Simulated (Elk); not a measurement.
# Tl3Cu (Pm-3m) in Elk: reference runs

How does Tl3Cu come out in PBE? The cell is run as given and disturbed.

All numbers are computed with Elk 11.2.3 (patched build); they aren't measurements. Logs are shortened: lines on timing, memory, paths and dates and some standing lists are left out, and cuts for length are marked.

**1. The crystal as given**

The structure is cubic, space group Pm-3m (No. 221). Conventional cell: a = 4.717 Å, b = 4.717 Å, c = 4.717 Å, α = 90.00°, β = 90.00°, γ = 90.00°. Tl (site symmetry 4/mmm) is surrounded by 8 Tl at 3.34 Å and 4 Cu at 3.34 Å. Around Cu (site symmetry m-3m) lie 12 Tl at 3.34 Å.

The cell comes from a database or a generator and needn't be the stable form of this composition.

**2. Single point, PBE**

File elk.in:

```
tasks
  0
  33
  43
  53

xctype
  20

rgkmax
  10.0

gmaxvr
  20.0

lmaxapw
  10

lmaxo
  8

nrmtscf
  1.5

nxlo
  2

lorbcnd
  .true.

nempty
  8

epspot
  1e-06

epsengy
  1e-05

maxscl
  120

stype
  3

swidth
  0.001837466

tforce
  .true.

plot3d
  0 0 0
  1 0 0
  0 1 0
  0 0 1
  24 24 24

tshift
  .false.

sppath
  './'

avec
  8.91383435041 0.00000000000 0.00000000000
  0.00000000000 8.91383435041 0.00000000000
  0.00000000000 0.00000000000 8.91383435041

atoms
  2
  'Tl.in'
  3
  0.5000000000 0.5000000000 0.0000000000   0.000 0.000 0.000
  0.5000000000 0.0000000000 0.5000000000   0.000 0.000 0.000
  0.0000000000 0.5000000000 0.5000000000   0.000 0.000 0.000
  'Cu.in'
  1
  0.0000000000 0.0000000000 0.0000000000   0.000 0.000 0.000

ngridk
  6 6 6
```

File Tl.in:

```
 'Tl'                                       : spsymb
 'thallium'                                 : spname
  -81.0000                                  : spzn
   372567.9643                              : spmass
  0.222222E-06    2.8000    52.0168    700    : rminsp, rmt, rmaxsp, nrmt
  23                                        : nstsp
   1   0   1   2.00000  T                   : nsp, lsp, ksp, occsp, spcore
   2   0   1   2.00000  T
   2   1   1   2.00000  T
   2   1   2   4.00000  T
   3   0   1   2.00000  T
   3   1   1   2.00000  T
   3   1   2   4.00000  T
   3   2   2   4.00000  T
   3   2   3   6.00000  T
   4   0   1   2.00000  T
   4   1   1   2.00000  T
   4   1   2   4.00000  T
   4   2   2   4.00000  T
   4   2   3   6.00000  T
   4   3   3   6.00000  T
   4   3   4   8.00000  T
   5   0   1   2.00000  T
   5   1   1   2.00000  F
   5   1   2   4.00000  F
   5   2   2   4.00000  F
   5   2   3   6.00000  F
   6   0   1   2.00000  F
   6   1   1   1.00000  F
   1                                        : apword
    0.1500   0  F                           : apwe0, apwdm, apwve
   0                                        : nlx
   5                                        : nlorb
   0   2                                    : lorbl, lorbord
    0.1500   0  F                           : lorbe0, lorbdm, lorbve
    0.1500   1  F
   1   2                                    : lorbl, lorbord
    0.1500   0  F                           : lorbe0, lorbdm, lorbve
    0.1500   1  F
   2   2                                    : lorbl, lorbord
    0.1500   0  F                           : lorbe0, lorbdm, lorbve
    0.1500   1  F
   1   2                                    : lorbl, lorbord
    0.1500   0  F                           : lorbe0, lorbdm, lorbve
   -2.5798   0  T
   2   2                                    : lorbl, lorbord
    0.1500   0  F                           : lorbe0, lorbdm, lorbve
   -0.5217   0  T
```

File Cu.in:

```
 'Cu'                                       : spsymb
 'copper'                                   : spname
  -29.0000                                  : spzn
   115837.2717                              : spmass
  0.371391E-06    2.4000    42.9740    500    : rminsp, rmt, rmaxsp, nrmt
  10                                        : nstsp
   1   0   1   2.00000  T                   : nsp, lsp, ksp, occsp, spcore
   2   0   1   2.00000  T
   2   1   1   2.00000  T
   2   1   2   4.00000  T
   3   0   1   2.00000  T
   3   1   1   2.00000  F
   3   1   2   4.00000  F
   3   2   2   4.00000  F
   3   2   3   6.00000  F
   4   0   1   1.00000  F
   1                                        : apword
    0.1500   0  F                           : apwe0, apwdm, apwve
   0                                        : nlx
   5                                        : nlorb
   0   2                                    : lorbl, lorbord
    0.1500   0  F                           : lorbe0, lorbdm, lorbve
    0.1500   1  F
   1   2                                    : lorbl, lorbord
    0.1500   0  F                           : lorbe0, lorbdm, lorbve
    0.1500   1  F
   2   2                                    : lorbl, lorbord
    0.1500   0  F                           : lorbe0, lorbdm, lorbve
    0.1500   1  F
   1   2                                    : lorbl, lorbord
    0.1500   0  F                           : lorbe0, lorbdm, lorbve
   -2.6152   0  T
   2   2                                    : lorbl, lorbord
    0.1500   0  F                           : lorbe0, lorbdm, lorbve
   -0.1918   0  T
```

Potentials or basis: APW+lo converged.

Run with:

```
OMP_NUM_THREADS=4 elk
```

INFO.OUT:

```text
┌─────────────────────────┐
│ Elk code version 11.2.3 │
└─────────────────────────┘

All units are atomic (Hartree, Bohr, etc.)

┌─────────────────────────────────────────────────┐
│ Ground-state run starting from atomic densities │
└─────────────────────────────────────────────────┘

Lattice vectors :
   8.913834350       0.000000000       0.000000000
   0.000000000       8.913834350       0.000000000
   0.000000000       0.000000000       8.913834350

Reciprocal lattice vectors :
  0.7048801964       0.000000000       0.000000000
   0.000000000      0.7048801964       0.000000000
   0.000000000       0.000000000      0.7048801964

Unit cell volume      :    708.2615694
Brillouin zone volume :   0.3502240191

Muffin-tin inner radius fraction :   0.1000000000E-01

Nuclei treated as point charges

Species : 1 (Tl)
 parameters loaded from : Tl.in
 name : thallium
 nuclear charge    :   -81.00000000
 electronic charge :    81.00000000
 atomic mass :    372567.9643
 muffin-tin radius :    2.800000000
 number of radial points in muffin-tin :   1049
 inner part over the whole radius :   0.9849594087E-02
 number on inner part of muffin-tin    :    760
 approximate nuclear radius :   0.1043008296E-03
 number of mesh points to nuclear radius :    411
 atomic positions (lattice), magnetic fields (Cartesian) :
  1 :   0.50000000  0.50000000  0.00000000    0.00000000  0.00000000  0.00000000
  2 :   0.50000000  0.00000000  0.50000000    0.00000000  0.00000000  0.00000000
  3 :   0.00000000  0.50000000  0.50000000    0.00000000  0.00000000  0.00000000

Species : 2 (Cu)
 parameters loaded from : Cu.in
 name : copper
 nuclear charge    :   -29.00000000
 electronic charge :    29.00000000
 atomic mass :    115837.2717
 muffin-tin radius :    2.400000000
 number of radial points in muffin-tin :    749
 inner part over the whole radius :   0.9814237455E-02
 number on inner part of muffin-tin    :    534
 approximate nuclear radius :   0.7406004541E-04
 number of mesh points to nuclear radius :    266
 atomic positions (lattice), magnetic fields (Cartesian) :
  1 :   0.00000000  0.00000000  0.00000000    0.00000000  0.00000000  0.00000000

Total number of atoms per unit cell :    4
Total muffin-tin volume :    333.7628035
 ratio of muffin-tin to unit cell volume :   0.4712422895

Spin treatment :
 spin-unpolarised

Number of Bravais lattice symmetries :   48
Number of crystal symmetries         :   48
Crystal has inversion symmetry
Real symmetric eigensolver will be used

k-point grid :      6     6     6
k-point offset :    0.000000000       0.000000000       0.000000000
k-point set is reduced with full crystal symmetry group
Total number of k-points :       20

Muffin-tin radius times maximum |G+k| :    10.00000000
 using average radius
Maximum |G+k| for APW functions       :    3.703703704
Maximum (1/2)|G+k|²                   :    6.858710562
Maximum |G| for potential and density :    20.00000000
Constant for pseudocharge density :   14
 order of it for each species :   21  21
 order of it for pair densities of each species (exact exchange by exxq0 0: 23) :   20  15
Radial integration step length :    1

G-vector grid sizes :     60    60    60
Number of G-vectors :    95769

Maximum angular momentum used for
 APW functions            :   10
 outer part of muffin-tin :    8
 inner part of muffin-tin :    2

Total nuclear charge    :   -272.0000000
Total core charge       :    198.0000000
Total valence charge    :    74.00000000
Total excess charge     :    0.000000000
Total electronic charge :    272.0000000

Effective Wigner radius, rₛ :   0.8534512550

Number of empty states         :     32
Total number of valence states :     70
Total number of core states    :    198

Conduction state local-orbitals added automatically
Third-order local-orbitals added for an l without core states : F
Total number of local-orbitals :    456

Exchange-correlation functional :     20     0     0
 Perdew-Burke-Ernzerhof, Phys. Rev. Lett. 77, 3865 (1996)
 gradient requirement :    1
 generalised gradient approximation (GGA)

Smearing type :    3
[... 16 lines left out ...]

Energies :
 Fermi                       :     0.74167183589867E-01
 sum of occupied eigenvalues :     -38557.469576820
 electron kinetic            :      72216.603591499
 core electron kinetic       :      71352.168473684
 Coulomb                     :     -133525.45961840
 Coulomb potential           :     -109182.69326318
 nuclear-nuclear             :     -5013.2351035395
 electron-nuclear            :     -147931.12603247
 Madelung                    :     -78934.112986817
 xc potential                :     -1591.3799051428
 exchange                    :     -1196.3617443878
 correlation                 :     -16.317157885382
 electron entropic           :    -0.81587238784426E-03
 total energy                :     -62521.535745052

Density of states at Fermi energy :    74.47628717
 (states/Hartree/unit cell)
[... 6 lines left out ...]
Charges :
 core                        :    198.0000000
 valence                     :    74.00000000
 interstitial                :    5.726479489
 muffin-tins (core leakage)
  species : 1 (Tl)
   atom 1                    :    79.55939226     (  0.3702946744E-04)
   atom 2                    :    79.55939226     (  0.3702946744E-04)
   atom 3                    :    79.55939226     (  0.3702946744E-04)
  species : 2 (Cu)
   atom 1                    :    27.59534374     (  0.1654012940E-03)
 total in muffin-tins        :    266.2735205
 total calculated charge     :    271.9997038
 total charge                :    272.0000000
 error                       :   0.2961717105E-03

┌─────────────────┐
│ Loop number : 2 │
└─────────────────┘

Energies :
 Fermi                       :     0.74700034587716E-01
 sum of occupied eigenvalues :     -38557.418973537
 electron kinetic            :      72217.107985160
 core electron kinetic       :      71352.176707850
 Coulomb                     :     -133526.03996266
 Coulomb potential           :     -109182.45274339
 nuclear-nuclear             :     -5013.2351035395
 electron-nuclear            :     -147932.51344956
 Madelung                    :     -78934.813590965
 xc potential                :     -1592.0742153075
 exchange                    :     -1196.4153149992
 correlation                 :     -16.317518570834
 electron entropic           :    -0.78804385014123E-03
 total energy                :     -62521.665599113

Density of states at Fermi energy :    71.59662871
 (states/Hartree/unit cell)
[... 6 lines left out ...]
Charges :
 core                        :    198.0000000
 valence                     :    74.00000000
 interstitial                :    5.703972887
 muffin-tins (core leakage)
  species : 1 (Tl)
   atom 1                    :    79.55565281     (  0.3699968126E-04)
   atom 2                    :    79.55565281     (  0.3699968126E-04)
   atom 3                    :    79.55565281     (  0.3699968126E-04)
  species : 2 (Cu)
   atom 1                    :    27.62906867     (  0.1648087220E-03)
 total in muffin-tins        :    266.2960271
 total calculated charge     :    271.9997045
 total charge                :    272.0000000
 error                       :   0.2955330897E-03

RMS change in Kohn-Sham potential (target) :   0.1786427484     (  0.1000000000E-05)
Absolute change in total energy (target)   :   0.1298540616     (  0.1000000000E-04)

[... 15 loops left out; their totals and residuals stand in TOTENERGY.OUT and RMSDVS.OUT ...]

┌──────────────────┐
│ Loop number : 18 │
└──────────────────┘

Energies :
 Fermi                       :     0.20992985126137
 sum of occupied eigenvalues :     -38529.086226372
 electron kinetic            :      72228.569541540
 core electron kinetic       :      71352.818561738
 Coulomb                     :     -133535.73095389
 Coulomb potential           :     -109169.97532102
 nuclear-nuclear             :     -5013.2351035395
 electron-nuclear            :     -147962.47577653
 Madelung                    :     -78950.743293386
 xc potential                :     -1587.6804468951
 exchange                    :     -1197.2271039259
 correlation                 :     -16.323363711882
 electron entropic           :    -0.60833790734598E-03
 total energy                :     -62520.712488330

Density of states at Fermi energy :    53.69531715
 (states/Hartree/unit cell)
[... 6 lines left out ...]
Charges :
 core                        :    198.0000000
 valence                     :    74.00000000
 interstitial                :    5.313445593
 muffin-tins (core leakage)
  species : 1 (Tl)
   atom 1                    :    79.58571588     (  0.3550081539E-04)
   atom 2                    :    79.58571588     (  0.3550081539E-04)
   atom 3                    :    79.58571588     (  0.3550081539E-04)
  species : 2 (Cu)
   atom 1                    :    27.92940677     (  0.1562925099E-03)
 total in muffin-tins        :    266.6865544
 total calculated charge     :    271.9997153
 total charge                :    272.0000000
 error                       :   0.2846570187E-03

RMS change in Kohn-Sham potential (target) :   0.3668654735E-07 (  0.1000000000E-05)
Absolute change in total energy (target)   :   0.5227622751E-05 (  0.1000000000E-04)

Convergence targets achieved

┌──────────────────┐
│ Loop number : 19 │
└──────────────────┘

Energies :
 Fermi                       :     0.20992986830374
 sum of occupied eigenvalues :     -38529.086221334
 electron kinetic            :      72228.569544754
 core electron kinetic       :      71352.818564541
 Coulomb                     :     -133535.73095493
 Coulomb potential           :     -109169.97532163
 nuclear-nuclear             :     -5013.2351035395
 electron-nuclear            :     -147962.47577749
 Madelung                    :     -78950.743294113
 xc potential                :     -1587.6804444537
 exchange                    :     -1197.2271039134
 correlation                 :     -16.323363711905
 electron entropic           :    -0.60833785748557E-03
 total energy                :     -62520.712486140

Density of states at Fermi energy :    53.69531037
 (states/Hartree/unit cell)
[... 6 lines left out ...]
Charges :
 core                        :    198.0000000
 valence                     :    74.00000000
 interstitial                :    5.313445643
 muffin-tins (core leakage)
  species : 1 (Tl)
   atom 1                    :    79.58571588     (  0.3550082038E-04)
   atom 2                    :    79.58571588     (  0.3550082038E-04)
   atom 3                    :    79.58571588     (  0.3550082038E-04)
  species : 2 (Cu)
   atom 1                    :    27.92940673     (  0.1562925080E-03)
 total in muffin-tins        :    266.6865544
 total calculated charge     :    271.9997153
 total charge                :    272.0000000
 error                       :   0.2846570324E-03

┌──────────────────────────────┐
│ Self-consistent loop stopped │
└──────────────────────────────┘

Warning : core states of species 2 leak from the muffin-tin :   0.1562925080E-03

Wrote STATE.OUT

Warning : forces can be off the total's slope at a low rgkmax or by a GGA

Forces :
 species :    1 (Tl)
  atom :    1
   Hellmann-Feynman          :     0.00000000    0.00000000    0.00000000
   IBS                       :    -0.00000000    0.00000000    0.00000000
   total force               :     0.00000000    0.00000000    0.00000000
   total magnitude           :     0.00000000
  atom :    2
   Hellmann-Feynman          :    -0.00000000    0.00000000    0.00000000
   IBS                       :     0.00000000   -0.00000000    0.00000000
   total force               :     0.00000000   -0.00000000    0.00000000
   total magnitude           :     0.00000000
  atom :    3
   Hellmann-Feynman          :     0.00000000    0.00000000    0.00000000
   IBS                       :    -0.00000000   -0.00000000    0.00000000
   total force               :    -0.00000000   -0.00000000    0.00000000
   total magnitude           :     0.00000000
 species :    2 (Cu)
  atom :    1
   Hellmann-Feynman          :     0.00000000    0.00000000    0.00000000
   IBS                       :     0.00000000   -0.00000000    0.00000000
   total force               :     0.00000000   -0.00000000    0.00000000
   total magnitude           :     0.00000000
```

Run time: 1.7 min. Hardware: 4 threads of Arm Neoverse V2, shared host; peak memory 0.59 GiB.

Results:

- Free energy: -1701275.2558 eV
- Band gap on the k mesh: none (metal or under the smearing width)
- Density of states at the Fermi level: 1.97 states/eV per cell

Caveat: some core charge leaks from the spheres. The run has no spin-orbit coupling, so splittings on Tl are missing.

(Continued in part 2 of 2.)
